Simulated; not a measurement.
**Na3Cl: candidate structures**

2 trial structures of Na3Cl are relaxed, then compared.

Computed with an electronic-structure code (DFT PBE, scalar-relativistic, plane waves, PAW, unless a step's input says otherwise).

1 further run of the same task is left out (it didn't finish).

### Step 1. The structure to begin with

The structure is tetragonal, space group P4/mmm (No. 123). The conventional cell has a = 3.486 Å, b = 3.486 Å, c = 9.487 Å, α = 90.00°, β = 90.00°, γ = 90.00°. Na (site symmetry 4/mmm) is surrounded by 12 Na at 3.49 to 3.95 Å. Around Na (site symmetry 4mm) lie 4 Cl at 2.97 Å and 1 Na at 3.31 Å. Cl (site symmetry 4/mmm) is surrounded by 8 Na at 2.97 Å.

As a file:

```
CELL_PARAMETERS angstrom
3.48642 0.00000 0.00000
0.00000 3.48642 0.00000
0.00000 0.00000 9.48697
ATOMIC_POSITIONS crystal
Na 0.00000 0.00000 0.50000
Na 0.50000 0.50000 0.82567
Na 0.50000 0.50000 0.17433
Cl 0.00000 0.00000 0.00000
```

This is candidate A: structure listed in a database for this formula (P4/mmm, No. 123).

### Step 2. Quick check of gap, pressure and forces (candidate A)

input.yaml reads:

```yaml
crystal:
  lattice:
    - [3.48641635, 0.0, 0.0]
    - [0.0, 3.48641635, 0.0]
    - [0.0, 0.0, 9.48696523]
  atoms:
    - { symbol: Na, position: [0.0, 0.0, 0.5] }
    - { symbol: Na, position: [0.5, 0.5, 0.82566702] }
    - { symbol: Na, position: [0.5, 0.5, 0.17433298] }
    - { symbol: Cl, position: [0.0, 0.0, 0.0] }
basis:
  ecutwfc: 420
kpoints:
  mp_grid: { grid: [6, 6, 2] }
hamiltonian:
  xc: pbe
scf:
  occupations: { method: gaussian, width: 0.1 }
  lower_state_search: "off"
output:
  forces: true
  stress: true
  eigenvalues: true
```

Run with:

```sh
$ dft run input.yaml --threads 1 --pin off --max-ram 2560MiB --backend cpu --events-out ev --progress --plain --runs-dir out
```

Output (excerpt; [...] marks lines left out):

```text
Warning: RAYON_NUM_THREADS=1 ignored (pool sized by the plan → 1); use --threads N
[...]
Pseudopotentials: kind: paw
Pseudopotential: Na, paw, valence charge 9, recommended cutoff 420 eV (normal), Na.paw
Pseudopotential: Cl, paw, valence charge 7, recommended cutoff 420 eV (normal), Cl.paw
Functional definition: PBE
[...]
Crystal: 4 atoms, lattice volume = 115.315 Å³
Basis set: ecut = 420 eV, 2243 PW (Γ), exchange–correlation on 48×48×128 points (8 copies of the dense FFT grid, shifted against one another)
Bands: 21, of which v1, the nominal top of the filled ones, is band 17 counted from 1 (16 counted from 0)
Symmetry: 16 space group operations
Space group: P4/mmm (ITA 123), of the structure as read, at distance tolerance 4.9e-5 Å
k-points: 20 of 72
[...]
SCF iter   1: F=—  HF=-5541.839460 eV  |F-HF|=—  |Δ(HF+E_count)|=         —  Δρ=1.56e-3  dr2=2.64e-2  ethr=1.77e-3  ⟨swp⟩=6.0  Hψ=1826  notcnv=0
[...]
SCF iter   6: F=-5541.829292 eV  HF=-5541.829292 eV  |F-HF|=1.48e-8  |Δ(HF+E_count)|=   8.21e-7  Δρ=5.62e-6  dr2=4.31e-8  ethr=2.94e-10  ⟨swp⟩=4.7  Hψ=2118  notcnv=0
[...]
SCF converged after 6 iterations
Free energy (F): -5541.829292 eV
[...]
E sigma→0 (E₀):  -5541.826658 eV
Entropy (-TS):   -0.005268 eV (-1.317 meV/atom)
Fermi energy:    3.561915 eV
[...]
--- Forces (eV/Å), atoms counted from 1 ---
  atom   1  Na    -0.00000000    -0.00000000     0.00000000
  atom   2  Na     0.00000000     0.00000000    -0.12197983
  atom   3  Na     0.00000000     0.00000000     0.12197983
  atom   4  Cl     0.00000000     0.00000000     0.00000000
[...]
--- Stress (GPa, compression-positive) ---
        0.744190       0.000000       0.000000
        0.000000       0.744190       0.000000
        0.000000       0.000000       0.588968
  P = ⅓ Tr σ = 0.6924 GPa (6.924 kbar)
--- Band table (eV; the first three rows and the last of 20) ---
  k-point 0: bands = ["-50.0872", "-50.0855", "-49.4455", "-22.0179", "-21.9928", "-21.9928", "-21.9893", "-21.9893", "-21.9823", "-21.3615", "-21.3517", "-21.3517", "-13.6483", "-2.4586", "-0.7996", "-0.7996", "0.6548", "2.8244", "4.2224", "6.8980", "8.6814"]
[...]
```

It took 3 s on 1 thread of Intel Xeon Platinum 8488C (Sapphire Rapids), shared host; peak memory 0.38 GiB.

From the probe: pressure 0.7 GPa, largest force 0.12 eV/Å, gap on this mesh none (metal). The gap decides the next run's mesh: 14×14×6 points.

### Step 3. Full relaxation (candidate A)

input.yaml, as its differences from that of step 2:

```diff
@@ -13,3 +13,3 @@
 kpoints:
-  mp_grid: { grid: [6, 6, 2] }
+  mp_grid: { grid: [14, 14, 6] }
 hamiltonian:
@@ -18,3 +18,2 @@
   occupations: { method: gaussian, width: 0.1 }
-  lower_state_search: "off"
 output:
@@ -23 +22,6 @@
   eigenvalues: true
+relax:
+  adjacent_minimum: "off"
+  f_tol: 0.01
+  max_steps: 80
+  cell: { stress_tol: 0.05 }
```

Run with:

```sh
$ dft run input.yaml --threads 1 --pin off --max-ram 2560MiB --backend cpu --events-out ev --progress --plain --runs-dir out
```

Output:

```text
Warning: RAYON_NUM_THREADS=1 ignored (pool sized by the plan → 1); use --threads N
Engine: dft, x86_64-unknown-linux-gnu
Pseudopotentials: kind: paw
Pseudopotential: Na, paw, valence charge 9, recommended cutoff 420 eV (normal), Na.paw
Pseudopotential: Cl, paw, valence charge 7, recommended cutoff 420 eV (normal), Cl.paw
Functional definition: PBE
  parameter kappa = 0.804
  parameter beta = 0.06672455060314922
  exchange = pbe_x(kappa = kappa, mu = beta*pi^2/3)
  correlation = pbe_c(beta = beta)
Crystal: 4 atoms, lattice volume = 115.315 Å³
Basis set: ecut = 420 eV, 2243 PW (Γ), exchange–correlation on 48×48×128 points (8 copies of the dense FFT grid, shifted against one another)
Bands: 21, of which v1, the nominal top of the filled ones, is band 17 counted from 1 (16 counted from 0)
Symmetry: 16 space group operations
Space group: P4/mmm (ITA 123), of the structure as read, at distance tolerance 4.9e-5 Å
k-points: 144 of 1176
Non-local potential: Na, projectors of the file, l = 0: 3, l = 1: 2, l = 2: 1
Non-local potential: Cl, projectors of the file, l = 0: 2, l = 1: 2, l = 2: 2
PAW form: soft (Blöchl's): semilocal exchange-correlation on the pseudo side does not see the compensation charge
PAW one-centre angular grid: Na, 110 points (default); XC on 64 Gauss nodes
PAW one-centre angular grid: Cl, 110 points (default); XC on 64 Gauss nodes
Initial density: superposition of atomic densities (neutral atoms: chi_scale 0, normalization atom), corrected by the library's trained network
Initial wavefunctions: pseudopotential atomic-orbital guess
Functional: x = pbe(κ = 0.804, μ = 0.2195149727645171), c = pbe(β = 0.06672455060314922)
SCF iter   1: F=—  HF=-5541.864962 eV  |F-HF|=—  |Δ(HF+E_count)|=         —  Δρ=1.53e-3  dr2=2.98e-2  ethr=1.77e-3  ⟨swp⟩=5.8  Hψ=13012  notcnv=0
preconditioner: auto → Kerker (q_TF=auto, 2.226 Å⁻¹)  [metal: Δε(μ)=0.020 eV  Ē_g=6.726 eV  σ=0.100 eV  W_gap=0.11  n_scr=18 (ndim 8)  ℏωp=9.8 eV  f_vac=0.000  D(μ)=1.01/eV (n_scr^D=2)]
SCF iter   2: F=—  HF=-5541.861215 eV  |F-HF|=—  |Δ(HF+E_count)|=   3.75e-3  Δρ=1.20e-3  dr2=2.30e-2  ethr=8.77e-5  ⟨swp⟩=1.1  Hψ=4193  notcnv=0
SCF iter   3: F=—  HF=-5541.857702 eV  |F-HF|=—  |Δ(HF+E_count)|=   3.51e-3  Δρ=1.02e-3  dr2=1.12e-2  ethr=6.77e-5  ⟨swp⟩=1.1  Hψ=3010  notcnv=0  defer=2
SCF iter   4: F=—  HF=-5541.854399 eV  |F-HF|=—  |Δ(HF+E_count)|=   3.30e-3  Δρ=9.92e-4  dr2=2.48e-3  ethr=3.28e-5  ⟨swp⟩=1.4  Hψ=3058  notcnv=0  defer=4
SCF iter   5: F=—  HF=-5541.853849 eV  |F-HF|=—  |Δ(HF+E_count)|=   5.50e-4  Δρ=7.45e-4  dr2=4.77e-4  ethr=7.29e-6  ⟨swp⟩=2.0  Hψ=5628  notcnv=0  defer=5
SCF iter   6: F=—  HF=-5541.853667 eV  |F-HF|=—  |Δ(HF+E_count)|=   1.82e-4  Δρ=1.65e-4  dr2=7.39e-5  ethr=1.40e-6  ⟨swp⟩=2.0  Hψ=4886  notcnv=0  defer=5
SCF iter   7: F=—  HF=-5541.853722 eV  |F-HF|=—  |Δ(HF+E_count)|=   5.53e-5  Δρ=5.52e-5  dr2=6.43e-6  ethr=2.17e-7  ⟨swp⟩=3.0  Hψ=5486  notcnv=0  defer=20
SCF iter   8: F=—  HF=-5541.853721 eV  |F-HF|=—  |Δ(HF+E_count)|=   1.32e-6  Δρ=2.82e-5  dr2=8.84e-7  ethr=1.89e-8  ⟨swp⟩=2.0  Hψ=4959  notcnv=0  defer=21
SCF iter   9: F=—  HF=-5541.853721 eV  |F-HF|=—  |Δ(HF+E_count)|=   2.10e-7  Δρ=7.17e-6  dr2=1.44e-7  ethr=2.60e-9  ⟨swp⟩=2.0  Hψ=5073  notcnv=0  defer=21
SCF iter  10: F=-5541.853721 eV  HF=-5541.853721 eV  |F-HF|=9.93e-10  |Δ(HF+E_count)|=   1.61e-8  Δρ=1.82e-6  dr2=8.24e-9  ethr=2.94e-10  ⟨swp⟩=5.6  Hψ=10618  notcnv=0
SCF 1 converged in 10 iterations: F = -5541.853721 eV  dr2 = 8.24e-9
relax step   1: F+E_penalty+E_count = -5541.85372058 eV  Δ(F+E_penalty+E_count) = +0.000e0 eV  max|allowed force component| = 1.243e-1 eV/Å  Δτ_max = 0.0000 Å  P = +0.681 GPa  Ω = 115.315 Å³  (10 SCF iters, dr2 threshold 1.00e-7 eV, accepted)
Crystal: 4 atoms, lattice volume = 116.926 Å³
Basis set: ecut = 420 eV, 2275 PW (Γ), exchange–correlation on 48×48×128 points (8 copies of the dense FFT grid, shifted against one another)
Initial density: handed on by an earlier stage of this run
Initial wavefunctions: those handed on with the density
iter 1 solved again at ethr=1.03e-5 eV; its pass at ethr=3.10e-3 eV (dr2=3.50e-3 eV) is discarded
SCF iter   1: F=—  HF=-5541.864603 eV  |F-HF|=—  |Δ(HF+E_count)|=         —  Δρ=1.38e-3  dr2=3.50e-3  ethr=1.03e-5  ⟨swp⟩=1.8  Hψ=16057  notcnv=0
preconditioner: auto → Kerker (q_TF=auto, 2.221 Å⁻¹)  [metal: Δε(μ)=0.041 eV  Ē_g=6.827 eV  σ=0.100 eV  W_gap=0.23  n_scr=18 (ndim 8)  ℏωp=9.7 eV  f_vac=0.000  D(μ)=0.89/eV (n_scr^D=2)]
SCF iter   2: F=—  HF=-5541.864011 eV  |F-HF|=—  |Δ(HF+E_count)|=   5.92e-4  Δρ=7.88e-4  dr2=1.98e-3  ethr=1.03e-5  ⟨swp⟩=1.0  Hψ=3024  notcnv=0
SCF iter   3: F=—  HF=-5541.863546 eV  |F-HF|=—  |Δ(HF+E_count)|=   4.65e-4  Δρ=2.06e-4  dr2=6.58e-4  ethr=5.83e-6  ⟨swp⟩=1.5  Hψ=3089  notcnv=0
SCF iter   4: F=—  HF=-5541.863414 eV  |F-HF|=—  |Δ(HF+E_count)|=   1.32e-4  Δρ=1.57e-4  dr2=2.31e-4  ethr=1.93e-6  ⟨swp⟩=1.3  Hψ=3068  notcnv=0
SCF iter   5: F=—  HF=-5541.863389 eV  |F-HF|=—  |Δ(HF+E_count)|=   2.50e-5  Δρ=8.71e-5  dr2=2.68e-5  ethr=6.80e-7  ⟨swp⟩=2.5  Hψ=4940  notcnv=0
SCF iter   6: F=—  HF=-5541.863380 eV  |F-HF|=—  |Δ(HF+E_count)|=   9.42e-6  Δρ=3.09e-5  dr2=2.67e-6  ethr=7.88e-8  ⟨swp⟩=2.6  Hψ=5084  notcnv=0
SCF iter   7: F=-5541.863380 eV  HF=-5541.863380 eV  |F-HF|=5.95e-9  |Δ(HF+E_count)|=  3.03e-10  Δρ=9.38e-6  dr2=2.85e-7  ethr=1.18e-9  ⟨swp⟩=3.7  Hψ=12619  notcnv=0
the search or the solves at the SCF's close seem to have found levels that the self-consistency loop had missed (the run counts 1). By its estimate they hold under 1e-12 electrons; where the run keeps them, the occupations were computed again with them
SCF 2 converged in 7 iterations: F = -5541.863380 eV  dr2 = 2.85e-7
relax step   2: F+E_penalty+E_count = -5541.86338006 eV  Δ(F+E_penalty+E_count) = -9.659e-3 eV  max|allowed force component| = 4.967e-2 eV/Å  Δτ_max = 0.0223 Å  P = +0.388 GPa  Ω = 116.926 Å³  energy of the carried Pulay correction = -2.421e-5 eV  (7 SCF iters, dr2 threshold 4.00e-7 eV, accepted)
Crystal: 4 atoms, lattice volume = 119.284 Å³
Basis set: ecut = 420 eV, 2315 PW (Γ), exchange–correlation on 48×48×128 points (8 copies of the dense FFT grid, shifted against one another)
iter 1 solved again at ethr=1.79e-5 eV; its pass at ethr=3.10e-3 eV (dr2=6.07e-3 eV) is discarded
SCF iter   1: F=—  HF=-5541.870088 eV  |F-HF|=—  |Δ(HF+E_count)|=         —  Δρ=1.21e-3  dr2=6.01e-3  ethr=1.79e-5  ⟨swp⟩=1.9  Hψ=16791  notcnv=0
preconditioner: auto → Kerker (q_TF=auto, 2.213 Å⁻¹)  [metal: Δε(μ)=0.038 eV  Ē_g=6.736 eV  σ=0.100 eV  W_gap=0.21  n_scr=26 (ndim 8)  ℏωp=9.6 eV  f_vac=0.000  D(μ)=0.95/eV (n_scr^D=2)]
SCF iter   2: F=—  HF=-5541.869315 eV  |F-HF|=—  |Δ(HF+E_count)|=   7.73e-4  Δρ=7.08e-4  dr2=3.84e-3  ethr=1.77e-5  ⟨swp⟩=1.0  Hψ=3024  notcnv=0
SCF iter   3: F=—  HF=-5541.868487 eV  |F-HF|=—  |Δ(HF+E_count)|=   8.28e-4  Δρ=2.90e-4  dr2=1.51e-3  ethr=1.13e-5  ⟨swp⟩=1.1  Hψ=3044  notcnv=0
SCF iter   4: F=—  HF=-5541.868102 eV  |F-HF|=—  |Δ(HF+E_count)|=   3.85e-4  Δρ=2.40e-4  dr2=3.61e-4  ethr=4.44e-6  ⟨swp⟩=1.3  Hψ=3072  notcnv=0
SCF iter   5: F=—  HF=-5541.868057 eV  |F-HF|=—  |Δ(HF+E_count)|=   4.58e-5  Δρ=1.22e-4  dr2=4.25e-5  ethr=1.06e-6  ⟨swp⟩=2.8  Hψ=5303  notcnv=0
SCF iter   6: F=—  HF=-5541.868043 eV  |F-HF|=—  |Δ(HF+E_count)|=   1.36e-5  Δρ=4.37e-5  dr2=5.59e-6  ethr=1.25e-7  ⟨swp⟩=3.0  Hψ=5267  notcnv=0
SCF iter   7: F=—  HF=-5541.868043 eV  |F-HF|=—  |Δ(HF+E_count)|=   2.00e-7  Δρ=1.28e-5  dr2=6.21e-7  ethr=1.64e-8  ⟨swp⟩=2.2  Hψ=3809  notcnv=0
SCF iter   8: F=-5541.868043 eV  HF=-5541.868043 eV  |F-HF|=4.01e-8  |Δ(HF+E_count)|=   4.09e-8  Δρ=7.44e-6  dr2=7.08e-8  ethr=1.18e-9  ⟨swp⟩=5.4  Hψ=11392  notcnv=0
SCF 3 converged in 8 iterations: F = -5541.868043 eV  dr2 = 7.08e-8
relax step   3: F+E_penalty+E_count = -5541.86804332 eV  Δ(F+E_penalty+E_count) = -4.663e-3 eV  max|allowed force component| = 2.920e-3 eV/Å  Δτ_max = 0.0164 Å  P = +0.050 GPa  Ω = 119.284 Å³  energy of the carried Pulay correction = -5.904e-5 eV  (8 SCF iters, dr2 threshold 4.00e-7 eV, accepted)
Crystal: 4 atoms, lattice volume = 119.855 Å³
iter 1 solved again at ethr=1.18e-6 eV; its pass at ethr=3.10e-3 eV (dr2=4.02e-4 eV) is discarded
SCF iter   1: F=—  HF=-5541.868213 eV  |F-HF|=—  |Δ(HF+E_count)|=         —  Δρ=3.01e-4  dr2=3.81e-4  ethr=1.18e-6  ⟨swp⟩=2.0  Hψ=15541  notcnv=0
preconditioner: auto → Kerker (q_TF=auto, 2.212 Å⁻¹)  [metal: Δε(μ)=0.018 eV  Ē_g=6.673 eV  σ=0.100 eV  W_gap=0.10  n_scr=26 (ndim 8)  ℏωp=9.6 eV  f_vac=0.000  D(μ)=1.01/eV (n_scr^D=2)]
SCF iter   2: F=—  HF=-5541.868172 eV  |F-HF|=—  |Δ(HF+E_count)|=   4.11e-5  Δρ=1.77e-4  dr2=2.58e-4  ethr=1.12e-6  ⟨swp⟩=1.0  Hψ=3024  notcnv=0
SCF iter   3: F=—  HF=-5541.868112 eV  |F-HF|=—  |Δ(HF+E_count)|=   5.95e-5  Δρ=7.52e-5  dr2=1.03e-4  ethr=7.58e-7  ⟨swp⟩=1.1  Hψ=3043  notcnv=0
SCF iter   4: F=—  HF=-5541.868080 eV  |F-HF|=—  |Δ(HF+E_count)|=   3.23e-5  Δρ=7.05e-5  dr2=2.01e-5  ethr=3.04e-7  ⟨swp⟩=1.3  Hψ=3072  notcnv=0
SCF iter   5: F=—  HF=-5541.868170 eV  |F-HF|=—  |Δ(HF+E_count)|=   8.96e-5  Δρ=3.27e-5  dr2=2.01e-6  ethr=5.90e-8  ⟨swp⟩=2.0  Hψ=4890  notcnv=0
SCF iter   6: F=—  HF=-5541.868169 eV  |F-HF|=—  |Δ(HF+E_count)|=   3.06e-7  Δρ=1.24e-5  dr2=6.07e-7  ethr=5.91e-9  ⟨swp⟩=2.0  Hψ=4321  notcnv=0
SCF iter   7: F=—  HF=-5541.868169 eV  |F-HF|=—  |Δ(HF+E_count)|=   3.06e-8  Δρ=4.62e-6  dr2=7.85e-8  ethr=1.78e-9  ⟨swp⟩=2.1  Hψ=3760  notcnv=0
SCF iter   8: F=-5541.868169 eV  HF=-5541.868169 eV  |F-HF|=1.62e-9  |Δ(HF+E_count)|=   2.17e-8  Δρ=1.36e-6  dr2=3.72e-9  ethr=4.83e-11  ⟨swp⟩=3.0  Hψ=12181  notcnv=0
SCF 4 converged in 8 iterations: F = -5541.868169 eV  dr2 = 3.72e-9
relax step   4: F+E_penalty+E_count = -5541.86816933 eV  Δ(F+E_penalty+E_count) = -1.260e-4 eV  max|allowed force component| = 6.381e-3 eV/Å  Δτ_max = 0.0036 Å  P = -0.005 GPa  Ω = 119.855 Å³  energy of the carried Pulay correction = -6.736e-5 eV  (8 SCF iters, dr2 threshold 1.64e-8 eV, accepted)
Initial wavefunctions: pseudopotential atomic-orbital guess (no wavefunctions were taken with the density)
iter 1 solved again at ethr=1.65e-7 eV; its pass at ethr=3.10e-3 eV (dr2=5.60e-5 eV) is discarded
SCF iter   1: F=—  HF=-5541.864720 eV  |F-HF|=—  |Δ(HF+E_count)|=         —  Δρ=3.79e-4  dr2=4.37e-6  ethr=1.65e-7  ⟨swp⟩=3.0  Hψ=20223  notcnv=0
preconditioner: auto → Kerker (q_TF=auto, 2.212 Å⁻¹)  [metal: Δε(μ)=0.017 eV  Ē_g=6.656 eV  σ=0.100 eV  W_gap=0.10  n_scr=26 (ndim 8)  ℏωp=9.6 eV  f_vac=0.000  D(μ)=1.02/eV (n_scr^D=2)]
SCF iter   2: F=—  HF=-5541.867441 eV  |F-HF|=—  |Δ(HF+E_count)|=   2.72e-3  Δρ=1.92e-4  dr2=9.58e-7  ethr=1.28e-8  ⟨swp⟩=2.0  Hψ=5055  notcnv=0
SCF iter   3: F=—  HF=-5541.868216 eV  |F-HF|=—  |Δ(HF+E_count)|=   7.76e-4  Δρ=1.11e-5  dr2=3.49e-8  ethr=2.82e-9  ⟨swp⟩=2.0  Hψ=5487  notcnv=0
SCF iter   4: F=—  HF=-5541.868218 eV  |F-HF|=—  |Δ(HF+E_count)|=   2.06e-6  Δρ=2.91e-6  dr2=9.14e-9  ethr=1.03e-10  ⟨swp⟩=3.0  Hψ=5256  notcnv=0
SCF iter   5: F=—  HF=-5541.868219 eV  |F-HF|=—  |Δ(HF+E_count)|=   1.31e-7  Δρ=8.24e-7  dr2=3.41e-9  ethr=2.69e-11  ⟨swp⟩=2.0  Hψ=3600  notcnv=0
SCF iter   6: F=—  HF=-5541.868219 eV  |F-HF|=—  |Δ(HF+E_count)|=  2.10e-10  Δρ=5.82e-7  dr2=1.60e-9  ethr=1.00e-11  ⟨swp⟩=1.0  Hψ=3024  notcnv=0
SCF iter   7: F=—  HF=-5541.868219 eV  |F-HF|=—  |Δ(HF+E_count)|=  2.59e-10  Δρ=2.60e-7  dr2=5.41e-10  ethr=4.72e-12  ⟨swp⟩=1.1  Hψ=3044  notcnv=0
SCF iter   8: F=—  HF=-5541.868219 eV  |F-HF|=—  |Δ(HF+E_count)|=  8.73e-11  Δρ=1.10e-7  dr2=1.24e-10  ethr=1.59e-12  ⟨swp⟩=1.6  Hψ=3122  notcnv=0
SCF iter   9: F=-5541.868219 eV  HF=-5541.868219 eV  |F-HF|=1.00e-11  |Δ(HF+E_count)|=  3.55e-11  Δρ=6.11e-8  dr2=1.30e-11  ethr=1.00e-12  ⟨swp⟩=4.0  Hψ=10215  notcnv=0
SCF 5 converged in 9 iterations: F = -5541.868219 eV  dr2 = 1.30e-11
relax step   5: F+E_penalty+E_count = -5541.86821854 eV  Δ(F+E_penalty+E_count) = -4.921e-5 eV  max|allowed force component| = 6.378e-3 eV/Å  Δτ_max = 0.0000 Å  P = -0.005 GPa  Ω = 119.855 Å³  stress off target by 1.03e-2 GPa  SCF on the basis re-selected at this cell (its energy is not comparable with the rows above)  (9 SCF iters)
basis re-selected at this cell: Δ(F+E_penalty+E_count) = -4.921e-5 eV, ΔP = -0.001 GPa vs the last step (what re-selecting the basis moved, of the pressure what is left beyond the Pulay correction that the steps carried, after the strain that the cell walked since its last selection, with what the two solves' SCF thresholds leave and, on support functions, any second-order correction that the steps lacked; it is no measure of the basis error at this ecutwfc). This SCF's stress stands 1.03e-2 GPa from its target on what of the cell is left free (relax.cell.stress_tol is 5.00e-2 GPa) and its largest allowed force component is 6.38e-3 eV/Å (relax.f_tol is 1.00e-2 eV/Å): within both
SCF converged after 9 iterations
Free energy (F): -5541.868219 eV
Harris-Foulkes:  -5541.868219 eV  (|F-HF|=1.00e-11)
Internal energy: -5541.863100 eV  (E = F + TS)
E sigma→0 (E₀):  -5541.865660 eV
Entropy (-TS):   -0.005118 eV (-1.280 meV/atom)
Fermi energy:    3.195589 eV
--- Per-component energies (eV) ---
  E_band       = -731.302477
  E_kinetic    = 522.844035
  E_local      = -4617.994330  (includes V_loc(G=0)·N_el)
  E_nonlocal   = 373.658339
  E_hartree    = 1689.183814
  E_xc         = -223.544773
  E_vxc        = -271.621199  (∫ρ·V_xc dr)
  E_paw        = -1448.754332  (= ΣΔE_a)
  E_vpaw       = -116.556915  (= ΣTr[D̂ρ^β])
  E_aug_tail   = 0.000002  (compensation charges beyond the density's cutoff)
  E_ewald      = -1837.255855
  E_smearing   = -0.005118  (= −TS)
  E_closure    = -0.000000  (closes the sum)
  Σ components = -5541.868219   (vs F -5541.868219, Δ=0.00e0)
--- Forces (eV/Å), atoms counted from 1 ---
  atom   1  Na     0.00000000     0.00000000     0.00000000
  atom   2  Na     0.00000000     0.00000000    -0.00637762
  atom   3  Na    -0.00000000     0.00000000     0.00637762
  atom   4  Cl    -0.00000000    -0.00000000     0.00000000
  max |Σ_I F_I| component: 8.67e-19 eV/Å
--- Stress (GPa, compression-positive) ---
       -0.010310       0.000000       0.000000
        0.000000      -0.010310       0.000000
        0.000000       0.000000       0.004167
  P = ⅓ Tr σ = -0.0055 GPa (-0.055 kbar)
--- Band table (eV; the first three rows and the last of 144) ---
  k-point 0: bands = ["-50.3309", "-50.3296", "-49.7199", "-22.2562", "-22.2376", "-22.2376", "-22.2350", "-22.2350", "-22.2286", "-21.6396", "-21.6268", "-21.6268", "-13.6398", "-2.4581", "-0.9106", "-0.9106", "0.4418", "2.6108", "3.9617", "6.7108", "8.5452"]
  k-point 1: bands = ["-50.3309", "-50.3296", "-49.7199", "-22.2563", "-22.2376", "-22.2376", "-22.2350", "-22.2350", "-22.2286", "-21.6396", "-21.6268", "-21.6268", "-13.6398", "-2.4622", "-0.9106", "-0.9106", "0.5069", "2.3551", "4.2842", "6.5762", "8.5502"]
  k-point 2: bands = ["-50.3309", "-50.3296", "-49.7199", "-22.2563", "-22.2376", "-22.2376", "-22.2350", "-22.2350", "-22.2285", "-21.6396", "-21.6268", "-21.6268", "-13.6398", "-2.4704", "-0.9106", "-0.9106", "0.6700", "1.9404", "4.9113", "6.1900", "8.5605"]
  k-point 143: bands = ["-50.3284", "-50.3272", "-49.7174", "-22.2656", "-22.2656", "-22.2619", "-22.2619", "-22.2463", "-22.2225", "-21.6545", "-21.6545", "-21.6333", "-13.1200", "-2.4912", "-2.4912", "-1.5242", "5.6189", "5.7759", "5.7759", "6.3210", "7.2817"]
--- Relaxed structure (4 steps of the walk, 4 accepted, 1 SCFs on fresh bases) ---
  F+E_penalty+E_count = -5541.86821854 eV   max|allowed force component| = 6.378e-3 eV/Å   (the final SCF, on the basis selected at the relaxed cell)
  cell:  # Å, volume = 119.8550 Å³
    - [3.5513357803795906, 2.069263155426382e-34, 0.0]
    - [2.069263155426382e-34, 3.5513357803795906, 0.0]
    - [0.0, 0.0, 9.503261752165935]
  atoms:
    - { symbol: Na, position: [6.775649292180692e-35, -2.049957588398617e-35, 0.5] }
    - { symbol: Na, position: [0.5, 0.5, 0.8219596322578704] }
    - { symbol: Na, position: [0.5, 0.5, 0.1780403677421297] }
    - { symbol: Cl, position: [2.352056601425782e-34, -4.812005707504122e-35, 0.0] }
```

Run time: 80 s. Hardware: 1 thread of Intel Xeon Platinum 8488C (Sapphire Rapids), shared host; peak memory 0.58 GiB.

Step by step:

```csv
step,E - E(step 1) (eV/cell),largest force component (eV/Å),pressure (GPa),volume (Å³)
1,0.0000,0.1243,0.68,115.31
2,-0.0097,0.0497,0.39,116.93
3,-0.0143,0.0029,0.05,119.28
4,-0.0144,0.0064,0.00,119.86
5,-0.0145,0.0064,-0.01,119.86
```

Step 1 is the start. Step 5 repeats the geometry before it on a plane-wave basis chosen anew for that cell, so its energy need not be comparable with the rows above.

|  | before | after | change |
| --- | --- | --- | --- |
| a (Å) | 3.486 | 3.551 | +1.9 % |
| b (Å) | 3.486 | 3.551 | +1.9 % |
| c (Å) | 9.487 | 9.503 | +0.2 % |
| volume (Å³/atom) | 28.83 | 29.96 | +3.9 % |
| shortest distance (Å) | 2.969 | 3.028 | +2.0 % |
| space group (0.01 Å) | P4/mmm | P4/mmm | same |

Forces and stress were held to the start's 16 operations: a distortion of lower symmetry was not tested.

(Continued in part 2 of 2.)
